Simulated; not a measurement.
# CdTe: F on a Te site, part 2 of 3

Aim: put F on a Te site into a supercell of CdTe (P3_121 host), relax it, and see where its spin, its levels and any extra charge sit.

DFT PBE, scalar-relativistic, plane waves, PAW. Earlier steps stand in the parts before.

### 3 Relaxing the defect cell

Atoms within 3.2 Å of the site are nudged at random by about 0.03 Å, and the nearest get small starting moments, so that symmetry and spin can break.

input.yaml: that of step 2 with these lines changed.

```diff
@@ -17,4 +17,4 @@
     - { symbol: Cd, position: [0.0, 0.502039, 0.666667] }
-    - { symbol: Cd, position: [0.0, 0.835372, 0.666667] }
-    - { symbol: Cd, position: [0.333333, 0.168706, 0.666667] }
+    - { symbol: Cd, position: [0.0021378802, 0.8360980252, 0.6660150461], spin: 0.5 }
+    - { symbol: Cd, position: [0.3347921756, 0.1665128403, 0.6687629126], spin: 0.5 }
     - { symbol: Cd, position: [0.333333, 0.502039, 0.666667] }
@@ -24,5 +24,5 @@
     - { symbol: Cd, position: [0.666667, 0.835372, 0.666667] }
-    - { symbol: Cd, position: [0.164628, 0.164628, 0.0] }
+    - { symbol: Cd, position: [0.1642694385, 0.1646203884, -5.69455e-05], spin: 0.5 }
     - { symbol: Cd, position: [0.164628, 0.497961, 0.0] }
-    - { symbol: Cd, position: [0.164628, 0.831294, 0.0] }
+    - { symbol: Cd, position: [0.1626791616, 0.8290444125, 0.0009833454], spin: 0.5 }
     - { symbol: Cd, position: [0.497961, 0.164628, 0.0] }
@@ -33,3 +33,3 @@
     - { symbol: Cd, position: [0.831294, 0.831294, 0.0] }
-    - { symbol: Te, position: [0.167548, 0.0, 0.833333] }
+    - { symbol: F, position: [0.1641458229, 0.0001169997, 0.8299593682], spin: 0.5 }
     - { symbol: Te, position: [0.167548, 0.333333, 0.833333] }
@@ -60,2 +60,4 @@
     - { symbol: Te, position: [0.832452, 0.832452, 0.5] }
+magnetization:
+  spin_polarized: true
 basis:
@@ -73,5 +75,10 @@
   stress: false
-  eigenvalues: true
+  eigenvalues: false
   bader: false
-  write_density: true
+  write_density: false
   volumetric_format: npy
+  populations: true
+relax:
+  adjacent_minimum: "off"
+  max_steps: 30
+  f_tol: 0.05
```

Launch:

```
$ dft run input.yaml --threads 8 --pin off --max-ram 16384MiB --backend cpu --events-out ev --progress --plain --runs-dir out
```

Standard output:

```text
settings of this run that can trade accuracy for cost: output.eigenvalues: false. Do not mix this run's numbers with those of runs without the same settings; the input reference describes each key
Warning: RAYON_NUM_THREADS=8 ignored (pool sized by the plan → 8); use --threads N
Engine: dft, aarch64-unknown-linux-gnu
[... 2 set-up lines as earlier in the session ...]
Pseudopotential: F, paw, valence charge 7, recommended cutoff 420 eV (normal), F.paw
[... 2 set-up lines as earlier in the session ...]
  parameter kappa = 0.804
  parameter beta = 0.06672455060314922
  exchange = pbe_x(kappa = kappa, mu = beta*pi^2/3)
  correlation = pbe_c(beta = beta)
Crystal: 54 atoms, lattice volume = 1749.871 Å³
Basis set: ecut = 420 eV, 34145 PW (Γ), exchange–correlation on 192×192×144 points (8 copies of the dense FFT grid, shifted against one another)
Bands: 580, of which v1, the nominal top of the filled ones, is band 482 counted from 1 (481 counted from 0)
Symmetry: 1 space group operations
Space group: P1 (ITA 1), of the structure as read, at distance tolerance 1.2e-4 Å
Magnetic group: BNS 1.1 (UNI 1), of the structure as read, at distance tolerance 1.2e-4 Å
k-points: 5 of 9 (time reversal used)
Non-local potential: Cd, projectors of the file, l = 0: 3, l = 1: 2, l = 2: 2, l = 3: 1
Non-local potential: F, projectors of the file, l = 0: 2, l = 1: 2, l = 2: 1
Non-local potential: Te, projectors of the file, l = 0: 2, l = 1: 2, l = 2: 2, l = 3: 2
PAW form: soft (Blöchl's): semilocal exchange-correlation on the pseudo side does not see the compensation charge
PAW one-centre angular grid: Cd, 590 points (default); XC on 64 Gauss nodes
PAW one-centre angular grid: F, 110 points (default); XC on 64 Gauss nodes
PAW one-centre angular grid: Te, 590 points (default); XC on 64 Gauss nodes
Initial density: superposition of atomic densities (chi_scale 0.1, normalization cell, long waves kept (reshape's long-wave potential 0.95 eV rms))
Starting moments: Σ|m| = 2.5 μB on 5 of 54 sites
Initial wavefunctions: pseudopotential atomic-orbital guess
Functional: x = pbe(κ = 0.804, μ = 0.2195149727645171), c = pbe(β = 0.06672455060314922)
SCF iter   1: F=—  HF=-405242.926600 eV  |F-HF|=—  |Δ(HF+E_count)|=         —  Δρ=6.18e-2 (↑6.18e-2 ↓5.25e-2)  dr2=5.21e2  dr2_m=1.16e0  M=0.032 μB ∫|m|=0.140 μB  β_m=0.30  ethr=3.10e-3  ⟨swp⟩=6.0  Hψ=20564  notcnv=0  defer=393
preconditioner: auto → Kerker (q_TF=auto, 2.470 Å⁻¹)  [metal: Δε(μ)=0.003 eV  Ē_g=10.659 eV  σ=0.050 eV  W_gap=0.04  n_scr=440 (ndim 8)  ℏωp=19.6 eV  f_vac=0.052  D(μ)=21.11/eV (n_scr^D=82)]
spin=Collinear: Kerker preconditioning applied to the charge; magnetization (m = ρ↑ − ρ↓) channel mixes plain (no charge-response kernel on spin).
SCF iter   2: F=—  HF=-405185.629568 eV  |F-HF|=—  |Δ(HF+E_count)|=    5.73e1  Δρ=1.82e-2 (↑1.63e-2 ↓1.82e-2)  dr2=4.50e1  dr2_m=5.31e-1  M=0.048 μB ∫|m|=0.201 μB  β_m=0.30  ethr=3.10e-3  ⟨swp⟩=5.1  Hψ=17906  notcnv=0  defer=889
SCF iter   3: F=—  HF=-405182.282142 eV  |F-HF|=—  |Δ(HF+E_count)|=    3.35e0  Δρ=9.92e-3 (↑9.92e-3 ↓8.92e-3)  dr2=3.64e1  dr2_m=2.24e-1  M=0.289 μB ∫|m|=0.416 μB  β_m=0.30  ethr=3.10e-3  ⟨swp⟩=3.2  Hψ=7816  notcnv=0  defer=892
SCF iter   4: F=—  HF=-405176.450632 eV  |F-HF|=—  |Δ(HF+E_count)|=    5.83e0  Δρ=5.48e-3 (↑5.48e-3 ↓4.79e-3)  dr2=1.16e1  dr2_m=1.50e-1  M=0.062 μB ∫|m|=0.189 μB  β_m=0.30  ethr=3.10e-3  ⟨swp⟩=4.3  Hψ=9293  notcnv=0  defer=894
SCF iter   5: F=—  HF=-405176.043667 eV  |F-HF|=—  |Δ(HF+E_count)|=   4.07e-1  Δρ=4.89e-3 (↑4.89e-3 ↓4.28e-3)  dr2=9.57e0  dr2_m=8.14e-2  M=0.043 μB ∫|m|=0.151 μB  β_m=0.30  ethr=1.20e-3  ⟨swp⟩=2.0  Hψ=6739  notcnv=0  defer=894
SCF iter   6: F=—  HF=-405174.917269 eV  |F-HF|=—  |Δ(HF+E_count)|=    1.13e0  Δρ=3.39e-3 (↑2.56e-3 ↓3.39e-3)  dr2=3.11e0  dr2_m=4.85e-2  M=0.025 μB ∫|m|=0.096 μB  β_m=0.30  ethr=9.94e-4  ⟨swp⟩=6.8  Hψ=7768  notcnv=0  defer=896
Mixer restart at iter 6: flushing history
spin-set hold released at iteration 6 (site moments contracting): the magnetisation degrees of freedom join the quasi-Newton model from the next iteration; the mixer history was flushed
SCF iter   7: F=—  HF=-405174.828730 eV  |F-HF|=—  |Δ(HF+E_count)|=   8.85e-2  Δρ=2.11e-3 (↑1.98e-3 ↓2.11e-3)  dr2=2.67e0  dr2_m=2.67e-2  M=0.019 μB ∫|m|=0.075 μB  β_m=0.65  ethr=3.23e-4  ⟨swp⟩=2.0  Hψ=9112  notcnv=0  defer=894
SCF iter   8: F=—  HF=-405174.651341 eV  |F-HF|=—  |Δ(HF+E_count)|=   1.77e-1  Δρ=1.98e-3 (↑1.71e-3 ↓1.98e-3)  dr2=1.52e0  dr2_m=4.79e-4  M=0.000 μB ∫|m|=0.021 μB  β_m=0.49  ethr=2.77e-4  ⟨swp⟩=5.7  Hψ=5690  notcnv=0  defer=894
SCF iter   9: F=—  HF=-405174.457582 eV  |F-HF|=—  |Δ(HF+E_count)|=   1.94e-1  Δρ=9.27e-4 (↑7.67e-4 ↓9.27e-4)  dr2=4.41e-1  dr2_m=6.68e-3  M=-0.011 μB ∫|m|=0.032 μB  β_m=0.68  ethr=1.58e-4  ⟨swp⟩=5.4  Hψ=8164  notcnv=0  defer=894
SCF iter  10: F=—  HF=-405174.389637 eV  |F-HF|=—  |Δ(HF+E_count)|=   6.79e-2  Δρ=5.39e-4 (↑5.39e-4 ↓3.98e-4)  dr2=1.34e-2  dr2_m=2.13e-3  M=-0.000 μB ∫|m|=0.027 μB  β_m=0.77  ethr=4.58e-5  ⟨swp⟩=5.2  Hψ=8974  notcnv=0  defer=894
SCF iter  11: F=—  HF=-405174.391133 eV  |F-HF|=—  |Δ(HF+E_count)|=   1.50e-3  Δρ=1.25e-4 (↑1.25e-4 ↓9.71e-5)  dr2=2.34e-3  dr2_m=6.93e-5  M=0.004 μB ∫|m|=0.008 μB  β_m=0.89  ethr=1.39e-6  ⟨swp⟩=2.6  Hψ=8537  notcnv=0  defer=894
SCF iter  12: F=—  HF=-405174.391433 eV  |F-HF|=—  |Δ(HF+E_count)|=   3.00e-4  Δρ=5.30e-5 (↑4.79e-5 ↓5.30e-5)  dr2=9.21e-4  dr2_m=1.01e-6  M=0.001 μB ∫|m|=0.002 μB  β_m=0.93  ethr=2.43e-7  ⟨swp⟩=2.0  Hψ=7344  notcnv=0  defer=894
SCF iter  13: F=—  HF=-405174.391428 eV  |F-HF|=—  |Δ(HF+E_count)|=   4.97e-6  Δρ=2.68e-5 (↑2.65e-5 ↓2.68e-5)  dr2=2.76e-4  dr2_m=1.62e-6  M=-0.000 μB ∫|m|=0.001 μB  β_m=0.96  ethr=9.56e-8  ⟨swp⟩=2.0  Hψ=7075  notcnv=0  defer=894
SCF iter  14: F=-405174.391367 eV  HF=-405174.391395 eV  |F-HF|=2.85e-5  |Δ(HF+E_count)|=   3.25e-5  Δρ=1.54e-5 (↑1.18e-5 ↓1.54e-5)  dr2=4.01e-5  dr2_m=1.98e-7  M=-0.000 μB ∫|m|=0.001 μB  ethr=6.49e-9  ⟨swp⟩=2.9  Hψ=18436  notcnv=0
WARN: the starting moments were not kept: the SCF closed with an absolute magnetisation of 7.7e-4 μB, where they sum to 2.5 μB in size (5 sites). That is at most 0.1 of that sum. Measured as dr2_m measures the in/out step, that magnetisation stands 3.6e-8 eV from none, at or under the dr2_threshold of 6.3e-5 eV: it is no larger than a step whose dr2_m would equal this threshold. The system may hold no moment; this SCF shows only that its start led to no more than that. To try another start: raise the starting moments (crystal.atoms[].spin, magnetization.per_species, magnetization.initial_magnetization, or on a non-collinear deck that types none of these the spinor_matrix: blocks that start its atoms; where the total moment is fixed, keep their sum and leave initial_magnetization as it is; typed ones take the place of any that the run laid by itself, positive ones on a crystal's lanthanoids without a Hubbard term where scf.initial_density.shell_occupations: [] is typed) or, if the notice of its spin-set hold's release reads "site moments contracting" or "site moments show no strong build", lengthen the hold (scf.mixing.spin_hold: { on: { confirm: 4 } }). Each may lead to a state that holds a moment. A second SCF, from the converged charge density, with the starting moments and any scf.initial_density.shell_occupations laid on it anew, would have followed, and was not run: the deck does not ask for one (magnetization.retry_lost_moments is false, the default). To let it run, set magnetization.retry_lost_moments: true and run the deck again, where that key's refused combinations let it; where memory then withholds it, that run's warning says so.
SCF 1 converged in 14 iterations: F = -405174.391367 eV  dr2 = 4.01e-5
relax step   1: F+E_penalty+E_count = -405174.39136699 eV  Δ(F+E_penalty+E_count) = +0.000e0 eV  max|allowed force component| = 4.068e-1 eV/Å  Δτ_max = 0.0000 Å  (14 SCF iters, dr2 threshold 6.25e-5 eV, accepted)
Initial density: handed on by an earlier stage of this run
Starting moments: Σ|m| = 2.5 μB on 5 of 54 sites; this step starts from the density that it was given
Initial wavefunctions: those handed on with the density
iter 1 solved again at ethr=3.05e-5 eV; its pass at ethr=3.10e-3 eV (dr2=2.94e-1 eV) is discarded
SCF iter   1: F=—  HF=-405174.611257 eV  |F-HF|=—  |Δ(HF+E_count)|=         —  Δρ=3.41e-3 (↑2.80e-3 ↓3.41e-3)  dr2=2.97e-1  dr2_m=1.07e-1  M=0.024 μB ∫|m|=0.106 μB  β_m=0.30  ethr=3.05e-5  ⟨swp⟩=2.0  Hψ=21952  notcnv=0  defer=791
preconditioner: auto → Resta (q_TF=auto, 2.470 Å⁻¹)  ε∞=4.2  [insulator: Δε(μ)=0.284 eV  Ē_g=10.894 eV  σ=0.050 eV  W_gap=0.52  n_scr=440 (ndim 8)  ℏωp=19.5 eV  f_vac=0.074  D(μ)=14.63/eV (n_scr^D=58)  ε∞_Penn≈4.2]
spin=Collinear: Resta preconditioning applied to the charge; magnetization (m = ρ↑ − ρ↓) channel mixes plain (no charge-response kernel on spin).
SCF iter   2: F=—  HF=-405174.602626 eV  |F-HF|=—  |Δ(HF+E_count)|=   8.63e-3  Δρ=2.37e-3 (↑1.99e-3 ↓2.37e-3)  dr2=1.23e-1  dr2_m=5.49e-2  M=0.021 μB ∫|m|=0.083 μB  β_m=0.56  ethr=3.05e-5  ⟨swp⟩=2.0  Hψ=7380  notcnv=0  defer=791
SCF iter   3: F=—  HF=-405174.615369 eV  |F-HF|=—  |Δ(HF+E_count)|=   1.27e-2  Δρ=9.20e-4 (↑8.90e-4 ↓9.20e-4)  dr2=5.05e-2  dr2_m=2.54e-3  M=0.012 μB ∫|m|=0.032 μB  β_m=0.52  ethr=1.27e-5  ⟨swp⟩=2.0  Hψ=8754  notcnv=0  defer=820
SCF iter   4: F=—  HF=-405174.608065 eV  |F-HF|=—  |Δ(HF+E_count)|=   7.30e-3  Δρ=1.68e-4 (↑1.66e-4 ↓1.68e-4)  dr2=2.99e-3  dr2_m=2.44e-5  M=0.007 μB ∫|m|=0.013 μB  β_m=0.65  ethr=5.25e-6  ⟨swp⟩=2.0  Hψ=7368  notcnv=0  defer=820
SCF iter   5: F=—  HF=-405174.610866 eV  |F-HF|=—  |Δ(HF+E_count)|=   2.80e-3  Δρ=8.29e-5 (↑8.29e-5 ↓8.00e-5)  dr2=4.32e-4  dr2_m=4.73e-5  M=0.003 μB ∫|m|=0.005 μB  β_m=0.83  ethr=3.11e-7  ⟨swp⟩=2.0  Hψ=9096  notcnv=0  defer=866
SCF iter   6: F=—  HF=-405174.611063 eV  |F-HF|=—  |Δ(HF+E_count)|=   1.96e-4  Δρ=1.87e-5 (↑1.87e-5 ↓1.82e-5)  dr2=2.83e-5  dr2_m=2.90e-7  M=0.001 μB ∫|m|=0.001 μB  β_m=0.85  ethr=4.49e-8  ⟨swp⟩=2.0  Hψ=8368  notcnv=0  defer=866
SCF iter   7: F=-405174.611083 eV  HF=-405174.611081 eV  |F-HF|=2.46e-6  |Δ(HF+E_count)|=   1.79e-5  Δρ=7.17e-6 (↑7.17e-6 ↓6.65e-6)  dr2=3.52e-6  dr2_m=2.86e-8  M=0.000 μB ∫|m|=0.000 μB  ethr=1.07e-9  ⟨swp⟩=4.0  Hψ=17368  notcnv=0
the starting moments were not kept: the SCF closed with an absolute magnetisation of 3.1e-4 μB, where they sum to 2.5 μB in size (5 sites). That is at most 0.1 of that sum. Measured as dr2_m measures the in/out step, that magnetisation stands 8.1e-10 eV from none, at or under the dr2_threshold of 1.0e-5 eV: it is no larger than a step whose dr2_m would equal this threshold.
SCF 2 converged in 7 iterations: F = -405174.611083 eV  dr2 = 3.52e-6
relax step   2: F+E_penalty+E_count = -405174.61108314 eV  Δ(F+E_penalty+E_count) = -2.197e-1 eV  max|allowed force component| = 1.729e-1 eV/Å  Δτ_max = 0.1924 Å  (7 SCF iters, dr2 threshold 1.03e-5 eV, accepted)
SCF iter   1: F=—  HF=-405174.696258 eV  |F-HF|=—  |Δ(HF+E_count)|=         —  Δρ=1.96e-3 (↑1.96e-3 ↓1.20e-3)  dr2=1.18e-1  dr2_m=1.33e-2  M=0.012 μB ∫|m|=0.038 μB  β_m=0.30  ethr=2.58e-5  ⟨swp⟩=5.0  Hψ=13527  notcnv=0  defer=896
preconditioner: auto → Kerker (q_TF=auto, 2.470 Å⁻¹)  [metal: Δε(μ)=0.001 eV  Ē_g=10.892 eV  σ=0.050 eV  W_gap=0.01  n_scr=440 (ndim 8)  ℏωp=19.5 eV  f_vac=0.072  D(μ)=14.56/eV (n_scr^D=58)]
spin=Collinear: Kerker preconditioning applied to the charge; magnetization (m = ρ↑ − ρ↓) channel mixes plain (no charge-response kernel on spin).
SCF iter   2: F=—  HF=-405174.681618 eV  |F-HF|=—  |Δ(HF+E_count)|=   1.46e-2  Δρ=1.35e-3 (↑1.35e-3 ↓8.15e-4)  dr2=6.56e-2  dr2_m=6.89e-3  M=0.010 μB ∫|m|=0.029 μB  β_m=0.61  ethr=1.22e-5  ⟨swp⟩=2.0  Hψ=8589  notcnv=0  defer=896
preconditioner: auto → Resta (q_TF=auto, 2.470 Å⁻¹)  ε∞=4.2  [insulator: Δε(μ)=0.306 eV  Ē_g=10.894 eV  σ=0.050 eV  W_gap=0.50  n_scr=440 (ndim 8)  ℏωp=19.5 eV  f_vac=0.072  D(μ)=14.57/eV (n_scr^D=58)  ε∞_Penn≈4.2]
spin=Collinear: Resta preconditioning applied to the charge; magnetization (m = ρ↑ − ρ↓) channel mixes plain (no charge-response kernel on spin).
SCF iter   3: F=—  HF=-405174.665648 eV  |F-HF|=—  |Δ(HF+E_count)|=   1.60e-2  Δρ=4.03e-4 (↑4.03e-4 ↓3.96e-4)  dr2=1.26e-2  dr2_m=9.66e-5  M=0.005 μB ∫|m|=0.009 μB  β_m=0.56  ethr=6.81e-6  ⟨swp⟩=2.0  Hψ=7360  notcnv=0  defer=896
SCF iter   4: F=—  HF=-405174.663146 eV  |F-HF|=—  |Δ(HF+E_count)|=   2.50e-3  Δρ=1.44e-4 (↑1.44e-4 ↓1.33e-4)  dr2=1.42e-3  dr2_m=9.59e-6  M=0.003 μB ∫|m|=0.004 μB  β_m=0.76  ethr=1.31e-6  ⟨swp⟩=2.0  Hψ=7340  notcnv=0  defer=896
SCF iter   5: F=—  HF=-405174.662932 eV  |F-HF|=—  |Δ(HF+E_count)|=   2.15e-4  Δρ=2.93e-5 (↑2.93e-5 ↓2.89e-5)  dr2=1.25e-4  dr2_m=2.29e-7  M=0.001 μB ∫|m|=0.001 μB  β_m=0.85  ethr=1.47e-7  ⟨swp⟩=2.0  Hψ=7342  notcnv=0  defer=896
SCF iter   6: F=—  HF=-405174.662967 eV  |F-HF|=—  |Δ(HF+E_count)|=   3.54e-5  Δρ=1.30e-5 (↑1.29e-5 ↓1.30e-5)  dr2=1.62e-5  dr2_m=1.60e-8  M=0.000 μB ∫|m|=0.000 μB  β_m=0.85  ethr=1.29e-8  ⟨swp⟩=2.0  Hψ=9702  notcnv=0  defer=896
SCF iter   7: F=—  HF=-405174.665774 eV  |F-HF|=—  |Δ(HF+E_count)|=   2.81e-3  Δρ=4.33e-6 (↑4.26e-6 ↓4.33e-6)  dr2=1.76e-6  dr2_m=7.15e-10  M=0.000 μB ∫|m|=0.000 μB  β_m=0.87  ethr=1.68e-9  ⟨swp⟩=2.0  Hψ=10604  notcnv=0  defer=896
SCF iter   8: F=—  HF=-405174.665775 eV  |F-HF|=—  |Δ(HF+E_count)|=   1.45e-6  Δρ=1.22e-6 (↑1.21e-6 ↓1.22e-6)  dr2=1.57e-7  dr2_m=1.94e-10  M=0.000 μB ∫|m|=0.000 μB  β_m=0.94  ethr=1.82e-10  ⟨swp⟩=2.1  Hψ=9708  notcnv=0  defer=896
SCF iter   9: F=-405174.665776 eV  HF=-405174.665776 eV  |F-HF|=9.78e-9  |Δ(HF+E_count)|=   2.38e-7  Δρ=4.18e-7 (↑4.18e-7 ↓4.17e-7)  dr2=2.52e-8  dr2_m=1.09e-11  M=-0.000 μB ∫|m|=0.000 μB  ethr=1.04e-11  ⟨swp⟩=4.0  Hψ=14026  notcnv=0
the starting moments were not kept: the SCF closed with an absolute magnetisation of 5.6e-6 μB, where they sum to 2.5 μB in size (5 sites). That is at most 0.1 of that sum. Measured as dr2_m measures the in/out step, that magnetisation stands 2.5e-13 eV from none, at or under the dr2_threshold of 1.0e-7 eV: it is no larger than a step whose dr2_m would equal this threshold.
SCF 3 converged in 9 iterations: F = -405174.665776 eV  dr2 = 2.52e-8
relax step   3: F+E_penalty+E_count = -405174.66577570 eV  Δ(F+E_penalty+E_count) = -5.469e-2 eV  max|allowed force component| = 9.465e-2 eV/Å  Δτ_max = 0.0638 Å  (9 SCF iters, accepted)
[... 18 lines left out ...]
relax step   4: F+E_penalty+E_count = -405174.70183278 eV  Δ(F+E_penalty+E_count) = -3.606e-2 eV  max|allowed force component| = 1.680e-1 eV/Å  Δτ_max = 0.1557 Å  (14 SCF iters, accepted)
[... 14 lines left out ...]
relax step   5: F+E_penalty+E_count = -405174.74347925 eV  Δ(F+E_penalty+E_count) = -4.165e-2 eV  max|allowed force component| = 2.090e-1 eV/Å  Δτ_max = 0.1971 Å  (10 SCF iters, dr2 threshold 8.46e-6 eV, accepted)
[... 12 lines left out ...]
relax step   6: F+E_penalty+E_count = -405174.80588065 eV  Δ(F+E_penalty+E_count) = -6.240e-2 eV  max|allowed force component| = 1.732e-1 eV/Å  Δτ_max = 0.1947 Å  (7 SCF iters, dr2 threshold 4.37e-5 eV, accepted)
[... 12 lines left out ...]
relax step   7: F+E_penalty+E_count = -405174.85657475 eV  Δ(F+E_penalty+E_count) = -5.069e-2 eV  max|allowed force component| = 1.186e-1 eV/Å  Δτ_max = 0.1949 Å  (7 SCF iters, dr2 threshold 2.06e-5 eV, accepted)
SCF iter   1: F=—  HF=-405174.880005 eV  |F-HF|=—  |Δ(HF+E_count)|=         —  Δρ=1.74e-3 (↑1.74e-3 ↓1.72e-3)  dr2=4.45e-2  dr2_m=3.59e-2  M=-0.008 μB ∫|m|=0.045 μB  β_m=0.30  ethr=1.03e-4  ⟨swp⟩=5.4  Hψ=13756  notcnv=0  defer=910
preconditioner: auto → Resta (q_TF=auto, 2.470 Å⁻¹)  ε∞=4.2  [insulator: Δε(μ)=0.222 eV  Ē_g=10.906 eV  σ=0.050 eV  W_gap=0.53  n_scr=440 (ndim 8)  ℏωp=19.5 eV  f_vac=0.076  D(μ)=14.65/eV (n_scr^D=58)  ε∞_Penn≈4.2]
spin=Collinear: Resta preconditioning applied to the charge; magnetization (m = ρ↑ − ρ↓) channel mixes plain (no charge-response kernel on spin).
SCF iter   2: F=—  HF=-405174.881964 eV  |F-HF|=—  |Δ(HF+E_count)|=   1.96e-3  Δρ=1.23e-3 (↑1.23e-3 ↓1.22e-3)  dr2=2.17e-2  dr2_m=1.84e-2  M=-0.007 μB ∫|m|=0.035 μB  β_m=0.65  ethr=4.62e-6  ⟨swp⟩=2.0  Hψ=8561  notcnv=0  defer=910
SCF iter   3: F=—  HF=-405174.886052 eV  |F-HF|=—  |Δ(HF+E_count)|=   4.09e-3  Δρ=1.09e-4 (↑1.01e-4 ↓1.09e-4)  dr2=9.14e-4  dr2_m=3.97e-5  M=-0.003 μB ∫|m|=0.007 μB  β_m=0.75  ethr=2.25e-6  ⟨swp⟩=2.0  Hψ=9708  notcnv=0  defer=910
SCF iter   4: F=—  HF=-405174.888892 eV  |F-HF|=—  |Δ(HF+E_count)|=   2.84e-3  Δρ=6.61e-5 (↑6.61e-5 ↓6.44e-5)  dr2=3.02e-4  dr2_m=1.77e-6  M=-0.001 μB ∫|m|=0.003 μB  β_m=0.78  ethr=9.49e-8  ⟨swp⟩=2.0  Hψ=9438  notcnv=0  defer=910
SCF iter   5: F=—  HF=-405174.888943 eV  |F-HF|=—  |Δ(HF+E_count)|=   5.10e-5  Δρ=4.71e-5 (↑4.71e-5 ↓4.62e-5)  dr2=1.30e-4  dr2_m=8.93e-7  M=-0.001 μB ∫|m|=0.001 μB  β_m=0.70  ethr=3.14e-8  ⟨swp⟩=2.0  Hψ=7326  notcnv=0  defer=910
SCF iter   6: F=—  HF=-405174.888947 eV  |F-HF|=—  |Δ(HF+E_count)|=   4.23e-6  Δρ=1.05e-5 (↑1.05e-5 ↓9.93e-6)  dr2=1.10e-5  dr2_m=2.74e-7  M=-0.000 μB ∫|m|=0.000 μB  β_m=0.84  ethr=1.35e-8  ⟨swp⟩=2.0  Hψ=7326  notcnv=0  defer=910
SCF iter   7: F=-405174.888963 eV  HF=-405174.888961 eV  |F-HF|=1.65e-6  |Δ(HF+E_count)|=   1.42e-5  Δρ=3.39e-6 (↑3.29e-6 ↓3.39e-6)  dr2=1.36e-6  dr2_m=5.60e-9  M=0.000 μB ∫|m|=0.000 μB  ethr=6.85e-10  ⟨swp⟩=3.5  Hψ=15232  notcnv=0
the starting moments were not kept: the SCF closed with an absolute magnetisation of 1.2e-4 μB, where they sum to 2.5 μB in size (5 sites). That is at most 0.1 of that sum. Measured as dr2_m measures the in/out step, that magnetisation stands 4.8e-10 eV from none, at or under the dr2_threshold of 6.6e-6 eV: it is no larger than a step whose dr2_m would equal this threshold.
SCF 8 converged in 7 iterations: F = -405174.888963 eV  dr2 = 1.36e-6
relax step   8: F+E_penalty+E_count = -405174.88896267 eV  Δ(F+E_penalty+E_count) = -3.239e-2 eV  max|allowed force component| = 7.063e-2 eV/Å  Δτ_max = 0.1929 Å  (7 SCF iters, dr2 threshold 6.60e-6 eV, accepted)
SCF iter   1: F=—  HF=-405174.912071 eV  |F-HF|=—  |Δ(HF+E_count)|=         —  Δρ=2.09e-3 (↑2.09e-3 ↓1.81e-3)  dr2=7.80e-2  dr2_m=3.88e-2  M=-0.002 μB ∫|m|=0.045 μB  β_m=0.30  ethr=5.50e-5  ⟨swp⟩=5.5  Hψ=14298  notcnv=0  defer=910
preconditioner: auto → Resta (q_TF=auto, 2.470 Å⁻¹)  ε∞=4.2  [insulator: Δε(μ)=0.199 eV  Ē_g=10.909 eV  σ=0.050 eV  W_gap=0.53  n_scr=440 (ndim 8)  ℏωp=19.5 eV  f_vac=0.077  D(μ)=14.65/eV (n_scr^D=58)  ε∞_Penn≈4.2]
spin=Collinear: Resta preconditioning applied to the charge; magnetization (m = ρ↑ − ρ↓) channel mixes plain (no charge-response kernel on spin).
SCF iter   2: F=—  HF=-405174.907598 eV  |F-HF|=—  |Δ(HF+E_count)|=   4.47e-3  Δρ=1.45e-3 (↑1.45e-3 ↓1.28e-3)  dr2=3.61e-2  dr2_m=1.99e-2  M=-0.002 μB ∫|m|=0.035 μB  β_m=0.63  ethr=8.10e-6  ⟨swp⟩=2.0  Hψ=8553  notcnv=0  defer=910
SCF iter   3: F=—  HF=-405174.907494 eV  |F-HF|=—  |Δ(HF+E_count)|=   1.04e-4  Δρ=2.59e-4 (↑2.55e-4 ↓2.59e-4)  dr2=3.29e-3  dr2_m=1.28e-4  M=-0.001 μB ∫|m|=0.007 μB  β_m=0.60  ethr=3.75e-6  ⟨swp⟩=2.0  Hψ=9710  notcnv=0  defer=910
SCF iter   4: F=—  HF=-405174.907162 eV  |F-HF|=—  |Δ(HF+E_count)|=   3.32e-4  Δρ=9.66e-5 (↑8.81e-5 ↓9.66e-5)  dr2=5.99e-4  dr2_m=6.97e-6  M=-0.000 μB ∫|m|=0.004 μB  β_m=0.69  ethr=3.42e-7  ⟨swp⟩=2.0  Hψ=7326  notcnv=0  defer=910
SCF iter   5: F=—  HF=-405174.907256 eV  |F-HF|=—  |Δ(HF+E_count)|=   9.40e-5  Δρ=2.76e-5 (↑2.76e-5 ↓2.58e-5)  dr2=1.07e-4  dr2_m=6.72e-7  M=-0.000 μB ∫|m|=0.001 μB  β_m=0.79  ethr=6.22e-8  ⟨swp⟩=2.0  Hψ=8382  notcnv=0  defer=910
```

Run time: 78 min. Hardware: 8 threads of Arm Neoverse N1, shared host.

| step | energy from step 1 (eV) | largest force component (eV/Å) |
| --- | --- | --- |
| 1 | 0.000 | 0.407 |
| 2 | -0.220 | 0.173 |
| 3 | -0.274 | 0.095 |
| 4 | -0.310 | 0.168 |
| 5 | -0.352 | 0.209 |
| 6 | -0.415 | 0.173 |
| 7 | -0.465 | 0.119 |
| 8 | -0.498 | 0.071 |

The walk ended before the forces met the tolerance; the lowest geometry on it is used below, as a partly relaxed defect.

(Continued in part 3 of 3.)
